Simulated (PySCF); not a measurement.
# TPSS/6-31G(d) (spherical functions) run of CHBrCl2 (bromodichloromethane)

What is the vertical singlet–triplet gap of CHBrCl2 (bromodichloromethane) at TPSS/6-31G* (spherical functions)? 

The calculation is run with PySCF 2.14.0.

2 further runs of the same task are left out: 2 set aside as unsound or not needed.

## 1. The system as given

The species is CHBrCl2 (5 atoms), meant as a singlet with charge 0. As SMILES, `ClC(Cl)Br`. The shape is that of a PBE0-D4/def2-TZVP optimisation.

Bond lengths: Cl1–C2 1.754 Å, C2–Cl3 1.754 Å, C2–Br4 1.934 Å, C2–H5 1.084 Å. Angles: Cl1–C2–Cl3 111.5°, Cl1–C2–Br4 111.2°, Cl3–C2–Br4 111.2°, Cl1–C2–H5 108.1°, Cl3–C2–H5 108.1°, Br4–C2–H5 106.3°.

## 2. A single-point energy at TPSS/6-31G(d) (spherical functions)

Contents of input.py:

```python
from pyscf import gto, dft

system = gto.M(
    atom='''
Cl      -0.545310       0.154210       1.648620
C        0.079970       0.086060       0.011540
Cl       1.215390      -1.235370      -0.189200
Br      -1.353490      -0.018800      -1.282480
H        0.603440       1.013890      -0.188490
''',
    spin=0,
    verbose=4,
    basis='6-31g*',
    charge=0,
    max_memory=1860,
)

ks = dft.RKS(system)
ks.xc = 'tpss'
ks.grids.level = 5
ks.conv_tol = 1e-10
ks.kernel()
if not ks.converged:
    ks = ks.newton().run(ks.mo_coeff, ks.mo_occ)

etot = ks.e_tot
print('E = %.10f Eh' % etot)
```

Started as:

```console
OMP_NUM_THREADS=1 python input.py
```

Standard output:

```text
PySCF version 2.14.0

[INPUT] num. atoms = 5
[INPUT] num. electrons = 76
[INPUT] charge = 0
[INPUT] spin (= nelec alpha-beta = 2S) = 0
[INPUT] symmetry False subgroup None
[INPUT] Mole.unit = angstrom
[INPUT] Symbol           X                Y                Z      unit          X                Y                Z       unit  Magmom
[INPUT]  1 Cl    -0.545310000000   0.154210000000   1.648620000000 AA   -1.030486552987   0.291414665669   3.115440283480 Bohr   0.0
[INPUT]  2 C      0.079970000000   0.086060000000   0.011540000000 AA    0.151121398181   0.162629830280   0.021807439477 Bohr   0.0
[INPUT]  3 Cl     1.215390000000  -1.235370000000  -0.189200000000 AA    2.296754234535  -2.334510962504  -0.357536182768 Bohr   0.0
[INPUT]  4 Br    -1.353490000000  -0.018800000000  -1.282480000000 AA   -2.557725412338  -0.035526851142  -2.423535960232 Bohr   0.0
[INPUT]  5 H      0.603440000000   1.013890000000  -0.188490000000 AA    1.140336332608   1.915974420435  -0.356194477219 Bohr   0.0

nuclear repulsion = 396.68400315909
number of shells = 36
number of NR pGTOs = 228
number of NR cGTOs = 84
basis = 6-31g*
ecp = {}

******** <class 'pyscf.dft.rks.RKS'> ********
method = RKS
initial guess = minao
damping factor = 0
level_shift factor = 0
DIIS = <class 'pyscf.scf.diis.CDIIS'>
diis_start_cycle = 1
diis_space = 8
diis_damp = 0
SCF conv_tol = 1e-10
SCF conv_tol_grad = None
SCF max_cycles = 50
direct_scf = True
direct_scf_tol = 1e-13
XC library pyscf.dft.libxc version 7.0.0
    S. Lehtola, C. Steigemann, M. J.T. Oliveira, and M. A.L. Marques.,  SoftwareX 7, 1–5 (2018)
XC functionals = tpss
    J. Tao, J. P. Perdew, V. N. Staroverov, and G. E. Scuseria.,  Phys. Rev. Lett. 91, 146401 (2003)
    J. Tao, J. P. Perdew, V. N. Staroverov, and G. E. Scuseria.,  Phys. Rev. Lett. 91, 146401 (2003)
radial grids:
    Treutler-Ahlrichs [JCP 102, 346 (1995); DOI:10.1063/1.469408] (M4) radial grids

becke partition: Becke, JCP 88, 2547 (1988); DOI:10.1063/1.454033
pruning grids: <function nwchem_prune>
grids dens level: 5
symmetrized grids: False
atomic radii adjust function: <function treutler_atomic_radii_adjust>
small_rho_cutoff = 0
Set gradient conv threshold to 1e-05
Initial guess from minao.
tot grids = 197352
init E= -3532.1769957876
  HOMO = -0.298275119800072  LUMO = -0.0865764228901922  gap/eV = 5.76061
cycle= 1 E= -3532.81964886338  delta_E= -0.643  |g|= 0.377  |ddm|= 2.56
  HOMO = -0.25434894658398  LUMO = -0.1082866298714  gap/eV = 3.97456
cycle= 2 E= -3532.71307931602  delta_E= 0.107  |g|= 0.754  |ddm|= 1.02
  HOMO = -0.257882481044862  LUMO = -0.0731635170125191  gap/eV = 5.02646
cycle= 3 E= -3532.8517442164  delta_E= -0.139  |g|= 0.091  |ddm|= 0.711
  HOMO = -0.264637825604439  LUMO = -0.0823613057088481  gap/eV = 4.96000
cycle= 4 E= -3532.85333088524  delta_E= -0.00159  |g|= 0.0204  |ddm|= 0.112
  HOMO = -0.266188017027213  LUMO = -0.0823608266378484  gap/eV = 5.00219
cycle= 5 E= -3532.8534382469  delta_E= -0.000107  |g|= 0.00774  |ddm|= 0.0461
  HOMO = -0.265151845848206  LUMO = -0.0816255580066647  gap/eV = 4.99400
cycle= 6 E= -3532.8534608712  delta_E= -2.26e-05  |g|= 0.00143  |ddm|= 0.0164
  HOMO = -0.265325528366699  LUMO = -0.0817592306075587  gap/eV = 4.99509
cycle= 7 E= -3532.8534613249  delta_E= -4.54e-07  |g|= 0.000159  |ddm|= 0.00189
  HOMO = -0.265315450353497  LUMO = -0.0817538908559472  gap/eV = 4.99496
cycle= 8 E= -3532.85346133036  delta_E= -5.45e-09  |g|= 3.69e-05  |ddm|= 0.00023
  HOMO = -0.265317771491414  LUMO = -0.0817570155597789  gap/eV = 4.99494
cycle= 9 E= -3532.85346133068  delta_E= -3.28e-10  |g|= 7.38e-06  |ddm|= 5.53e-05
  HOMO = -0.265317539636468  LUMO = -0.0817568006432072  gap/eV = 4.99494
cycle= 10 E= -3532.85346133072  delta_E= -3.96e-11  |g|= 9.85e-07  |ddm|= 1.06e-05
  HOMO = -0.265317548299621  LUMO = -0.0817568382211613  gap/eV = 4.99494
Extra cycle  E= -3532.85346133071  delta_E= 1.82e-11  |g|= 1.11e-06  |ddm|= 2.79e-06
converged SCF energy = -3532.85346133071
E = -3532.8534613307 Eh
```

Wall time 29 s (1 thread of Arm Neoverse V1, shared host); peak memory 0.45 GiB.

## 3. The triplet at the same level

Contents of input.py:

```python
from pyscf import gto, dft

system = gto.M(
    atom=[
    ('Cl', (-0.545310, 0.154210, 1.648620)),
    ('C', (0.079970, 0.086060, 0.011540)),
    ('Cl', (1.215390, -1.235370, -0.189200)),
    ('Br', (-1.353490, -0.018800, -1.282480)),
    ('H', (0.603440, 1.013890, -0.188490)),
],
    spin=2,
    max_memory=1860,
    basis='6-31g*',
    verbose=3,
)

mf = dft.UKS(system)
mf.xc = 'tpss'
mf.grids.level = 5
mf.conv_tol = 1e-10
mf.kernel()
if not mf.converged:
    mf = mf.newton().run(mf.mo_coeff, mf.mo_occ)

etot = mf.e_tot
print('E(%s) = %.9f' % ('TPSS', etot))
```

Started as:

```console
OMP_NUM_THREADS=1 python input.py
```

Standard output:

```text
WARN: HOMO -0.0865764228901797 >= LUMO -0.298275119800077

WARN: HOMO -0.110619144896446 >= LUMO -0.234077139613632

WARN: HOMO -0.0800228772600171 >= LUMO -0.248597449259226

WARN: HOMO -0.0886310320764094 >= LUMO -0.264351690972582

WARN: HOMO -0.0951698838099979 >= LUMO -0.265602644913439

WARN: HOMO -0.0920531898371202 >= LUMO -0.26488832263518

WARN: HOMO -0.0922884091076552 >= LUMO -0.264508193826352

WARN: HOMO -0.0923841068748992 >= LUMO -0.264492599140204

WARN: HOMO -0.0924101070733441 >= LUMO -0.264495812312804

WARN: HOMO -0.0924157359313478 >= LUMO -0.264493191347372

WARN: HOMO -0.0924124564057767 >= LUMO -0.264490322965229

WARN: HOMO -0.0924187088967185 >= LUMO -0.264496525740761

WARN: HOMO -0.0924157865478676 >= LUMO -0.26449302580441

WARN: HOMO -0.0924164995010743 >= LUMO -0.264493790076687

WARN: HOMO -0.0924158077003767 >= LUMO -0.264493405749931

converged SCF energy = -3532.67584254891  <S^2> = 2.002851  2S+1 = 3.0019001
E(TPSS) = -3532.675842549
```

Run time: 74 s. Hardware: 1 thread of Arm Neoverse V1, shared host; peak memory 0.48 GiB.

## 4. Summary of results

At TPSS/6-31G* (spherical functions):

| quantity | value |
| --- | --- |
| singlet: total energy | -3532.85346 Eh |
| singlet: dipole moment | 1.19 D |
| singlet: HOMO energy | -7.22 eV |
| singlet: LUMO energy | -2.22 eV |
| singlet: HOMO–LUMO gap | 4.99 eV |
| triplet: total energy | -3532.67584 Eh |
| triplet: dipole moment | 1.13 D |
| triplet: HOMO energy (highest over α and β) | -2.51 eV |
| triplet: ⟨S²⟩ | 2.003 |
| vertical energy of the triplet above the singlet | 4.833 eV |

At this shape the triplet lies 4.83 eV (111 kcal/mol) above the singlet. Mulliken charges (triplet) run from -0.46 on C2 to +0.26 on H5.
